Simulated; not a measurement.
# C3H5Ga: reading failed and doubtful runs

3 inputs were typed for C3H5Ga. Each is run as it stands; the log then has to tell whether the result can be used.

Program: an electronic-structure code, Gaussian basis. Level of theory: the settings change from run to run. These are calculated values, not measurements.

**1. The molecule**

The geometry comes from an earlier relaxation with PBE0-D4 in a triple-zeta def2 set; it is a stationary point, not always the lowest conformer.

SMILES `C=[C]1[CH2][GaH]1`, 9 atoms, charge 0, spin multiplicity 1.

Atoms are counted from 1 here; the program's logs count them from 0.

Bond lengths: C1–C2 1.327 Å, C1–H5 1.091 Å, C1–H6 1.085 Å, C2–C3 1.508 Å, C2–Ga4 1.902 Å, C3–Ga4 1.982 Å, C3–H7 1.094 Å, C3–H8 1.090 Å, Ga4–H9 1.538 Å. Angles: C2–C1–H5 121.4°, C2–C1–H6 121.8°, H5–C1–H6 116.7°, C1–C2–C3 132.2°, C1–C2–Ga4 146.3°, C3–C2–Ga4 70.0°, C2–C3–Ga4 64.4°, C2–C3–H7 113.7°, C2–C3–H8 119.8°, Ga4–C3–H7 107.3°, Ga4–C3–H8 132.2°, H7–C3–H8 111.5°, C2–Ga4–C3 45.6°, C2–Ga4–H9 160.8°, C3–Ga4–H9 153.5°.

As a file:

```tsv
atom	x (Å)	y (Å)	z (Å)
C1	-0.1823	1.1684	-1.1195
C2	0.0792	0.4299	-0.0487
C3	0.6079	-0.9733	0.1102
Ga4	-0.6112	-0.3503	1.5429
H5	0.1649	0.8747	-2.1112
H6	-0.7375	2.0980	-1.0520
H7	1.6146	-1.0191	0.5361
H8	0.4815	-1.6950	-0.6974
H9	-1.4172	-0.5332	2.8397
```

**2. Attempt 1**

in.yaml reads:

```yaml
crystal:
  periodic: [true, true, true]
  atoms:
    - {symbol: C, position_ang: [-0.182269, 1.168368, -1.119466]}
    - {symbol: C, position_ang: [0.079169, 0.429886, -0.048728]}
    - {symbol: C, position_ang: [0.607941, -0.973289, 0.110191]}
    - {symbol: Ga, position_ang: [-0.611233, -0.350339, 1.542899]}
    - {symbol: H, position_ang: [0.164912, 0.874676, -2.111249]}
    - {symbol: H, position_ang: [-0.737472, 2.098001, -1.051960]}
    - {symbol: H, position_ang: [1.614579, -1.019075, 0.536071]}
    - {symbol: H, position_ang: [0.481515, -1.695028, -0.697403]}
    - {symbol: H, position_ang: [-1.417152, -0.533210, 2.839655]}
basis:
  gaussian: {orbitals: def2-TZVP}
hamiltonian: {xc: {name: wB97X-V}}
output: {forces: true}
```

The run is started by

```console
dft run in.yaml --threads 2 --pin off --events-out ev --progress --plain --max-ram 4352MiB
```

The program printed:

```text
Error: YAML parse error: error: line 2 column 3: crystal: missing field `lattice` (a structure is typed as `lattice` and `atoms`, a molecule's as `atoms` in Å alone, or read from a run's directory, `checkpoint`)
 --> <input>:2:3
  |
1 | crystal:
2 |   periodic: [true, true, true]
  |   ^ crystal: missing field `lattice` (a structure is typed as `lattice` and `atoms`, a molecule's as `atoms` in Å alone, or read from a run's directory, `checkpoint`)
3 |   atoms:
4 |     - {symbol: C, position_ang: [-0.182269, 1.168368, -1.119466]}
  |
```

Run time: 0.05 s. Hardware: 2 threads of Arm Neoverse V1, shared host.

**Diagnosis.** The program refused the input. The molecule is marked periodic without a cell. To mend it, set periodic to false, or give a lattice.

**3. Attempt 2**

in.yaml reads:

```yaml
crystal:
  periodic: [false, false, false]
  atoms:
    - {symbol: C, position_ang: [-0.193903, 1.165305, -1.107004]}
    - {symbol: C, position_ang: [0.135340, 0.434982, -0.081999]}
    - {symbol: C, position_ang: [0.611075, -1.004104, 0.137750]}
    - {symbol: Ga, position_ang: [-0.554721, -0.336380, 1.555036]}
    - {symbol: H, position_ang: [0.141072, 0.868757, -2.098708]}
    - {symbol: H, position_ang: [-0.704399, 2.123229, -1.078749]}
    - {symbol: H, position_ang: [1.711232, -1.021318, 0.540194]}
    - {symbol: H, position_ang: [0.496047, -1.689834, -0.676577]}
    - {symbol: H, position_ang: [-1.425441, -0.532603, 2.802323]}
basis:
  gaussian: {orbitals: aug-cc-pVTZ}
total_charge: -1
magnetization: {spin_polarized: true, initial_magnetization: 2}
hamiltonian: {xc: {name: CAM-B3LYP}}
```

Same command.

The program printed:

```text
Error: a molecule whose nuclei and cores have a total charge of 54 cannot have a net charge of -1 together with 2 unpaired electrons
```

Wall time 0.05 s (2 threads of Arm Neoverse V1, shared host).

What is wrong: The program refused the input. The number of unpaired electrons doesn't fit the electron count. Its coordinates are also moved off the relaxed structure. Cure: make charge and initial_magnetization agree: an even electron count takes an even number of unpaired electrons.

**4. Attempt 3**

in.yaml reads:

```yaml
crystal:
  periodic: [false, false, false]
  atoms:
    - {symbol: C, position_ang: [-0.109361, 0.701021, -0.783626]}
    - {symbol: C, position_ang: [0.055418, 0.300920, -0.034110]}
    - {symbol: C, position_ang: [0.364765, -0.681302, 0.066115]}
    - {symbol: Ga, position_ang: [-0.366740, -0.210204, 1.080029]}
    - {symbol: H, position_ang: [0.115438, 0.524806, -1.266750]}
    - {symbol: H, position_ang: [-0.516230, 1.258801, -0.631176]}
    - {symbol: H, position_ang: [1.130206, -0.611445, 0.375250]}
    - {symbol: H, position_ang: [0.288909, -1.186519, -0.488182]}
    - {symbol: H, position_ang: [-0.992007, -0.373247, 1.987759]}
basis:
  gaussian: {orbitals: def2-mTZVPP}
hamiltonian: {xc: {name: wB97X-V}}
output: {forces: true}
```

Same command.

The program printed (excerpt; [...] marks lines left out):

```text
Functional definition: wB97X-V
  name "wB97X-V"
  cite "Mardirossian & Head-Gordon, Phys. Chem. Chem. Phys. 16, 9904 (2014) doi:10.1039/C3CP54374A"
  cite "Becke, J. Chem. Phys. 107, 8554 (1997) doi:10.1063/1.475007"
  cite "Vydrov & Van Voorhis, J. Chem. Phys. 133, 244103 (2010) doi:10.1063/1.3521275"
[...]
      + integral(e_c_pw_opposite_spin*poly(b97_u_opposite, cos0, cos1)) + vv10(b, c)
1083 factors; integrals over basis functions are off by at most 6.7e-4 eV
256 factors; integrals over basis functions are off by at most 2.4e-6 eV
[...]
mean field -55487.17698745 eV, -2039.1161437292 hartree, gradient 2.8e-5 eV, S^2 0.000000; 0 other end points of the search recorded, 0 dependent functions left out
[...]
reference -55487.17698562 eV, -2039.1161436620 hartree; 27, 27 occupied and 91, 91 virtual orbitals, 1083 factors
Total energy: -55487.17698562 eV, -2039.1161436620 hartree
Atom 0 at    -0.109361     0.701021    -0.783626 Å, force   -42.243352    60.597668   -13.950895 eV/Å
Atom 1 at     0.055418     0.300920    -0.034110 Å, force    21.962635     3.293767    54.361950 eV/Å
Atom 2 at     0.364765    -0.681302     0.066115 Å, force    24.314945   -38.932455    -3.824603 eV/Å
Atom 3 at    -0.366740    -0.210204     1.080029 Å, force   -27.700437    -1.765456    55.865212 eV/Å
Atom 4 at     0.115438     0.524806    -1.266750 Å, force    41.352152   -32.903362   -95.402897 eV/Å
Atom 5 at    -0.516230     1.258801    -0.631176 Å, force   -24.308190    36.293209     4.455989 eV/Å
Atom 6 at     1.130206    -0.611445     0.375250 Å, force    19.235879    -1.443178     7.007616 eV/Å
Atom 7 at     0.288909    -1.186519    -0.488182 Å, force    -2.462442   -22.227778   -23.779742 eV/Å
Atom 8 at    -0.992007    -0.373247     1.987759 Å, force   -10.151191    -2.912416    15.267370 eV/Å
Dipole moment:     0.145424    -0.089047    -0.093048 e Å
```

Run time: 11 s. Hardware: 2 threads of Arm Neoverse V1, shared host.

What is wrong: It ended without an error, which proves nothing about the input. The geometry is squeezed well below its size. The shortest distance is 0.56 Å (C1–H5), against 1.08 Å in the relaxed molecule. Its energy is no property of the relaxed molecule. Fix: use the relaxed coordinates.

**5. Summary**

```tsv
attempt	level	ended	cause	time
1	wB97X-V/def2-TZVP	refused	the molecule is marked periodic without a cell	0.05 s
2	CAM-B3LYP/aug-cc-pVTZ	refused	the number of unpaired electrons doesn't fit the electron count	0.05 s
3	wB97X-V/def2-mTZVPP	converged	the geometry is squeezed well below its size	11 s
```

2 refused, 1 converged. A refusal costs next to no computing time. The dangerous case is the input that converges on a wrong geometry, charge, spin, basis or grid: often only a look at the input shows it.
